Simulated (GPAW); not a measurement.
A run of GPAW 26.7.0 is set up as follows.

File run.py:

```python
from ase import Atoms
from ase.calculators.mixing import SumCalculator
from ase.filters import FrechetCellFilter
from ase.io import write
from ase.optimize import BFGS
from dftd4.ase import DFTD4
from gpaw import GPAW, PW, setup_paths

setup_paths.insert(0, '.')

atoms = Atoms(['Ir', 'Co', 'Co', 'Co'],
              cell=[[3.582561, 0.0, 0.0],
                    [0.0, 3.582561, 0.0],
                    [0.0, 0.0, 3.582561]],
              scaled_positions=[[0.0, 0.0, 0.0],
                                [0.5, 0.5, 0.0],
                                [0.5, 0.0, 0.5],
                                [0.0, 0.5, 0.5]],
              pbc=True)
atoms.set_initial_magnetic_moments([0.6, 2.0, 2.0, 2.0])

calc = GPAW(mode=PW(600),
            xc='PBEsol',
            kpts={'size': (6, 6, 6), 'gamma': True},
            occupations={'name': 'fermi-dirac', 'width': 0.05},
            nbands=41,
            convergence={'density': 1e-05, 'forces': 0.0001},
            maxiter=150,
            txt='gpaw.txt')
atoms.calc = SumCalculator([calc, DFTD4(method='pbesol')])
opt = BFGS(FrechetCellFilter(atoms), trajectory='relax.traj', logfile='-')
done = opt.run(fmax=0.02, steps=60)
calc.write('gs.gpw')
write('result.traj', atoms)
print('Converged:', done)
print('Cell:', atoms.cell.cellpar().round(4))
print('Volume:', round(atoms.get_volume(), 4))
print(atoms.get_scaled_positions().round(5))
```

Potentials or basis: PAW data sets generated in the run's folder for this functional, pw.

The run is started by

```bash
$ gpaw-setup -f PBEsol Co Ir
$ OMP_NUM_THREADS=1 python run.py
```

Q: Estimate the site moments.

A: Ir +0.29; Co +1.08 μB.

Q: Estimate the space group after relaxing (to 0.05 Å).

A: Pm-3m (No. 221).

Final structure:
```xyz
4
Lattice="3.5352 0.0000 0.0000 0.0000 3.5352 0.0000 0.0000 0.0000 3.5352" Properties=species:S:1:pos:R:3 pbc="T T T"
Ir    0.0000    0.0000    0.0000
Co    1.7676    1.7676    0.0000
Co    1.7676    0.0000    1.7676
Co    0.0000    1.7676    1.7676
```

Caveat: each step starts from the last one's moments, so a moment once lost doesn't come back; the real-space grid changes only in steps as the cell moves. The run has no spin-orbit coupling, so splittings on Ir are missing.

Timing: the PBEsol+D4 cell relaxation behind this (4 atoms in its input) needed 1.8 min on one thread of AMD EPYC 9R45 (Zen 5). The host was shared with other jobs.
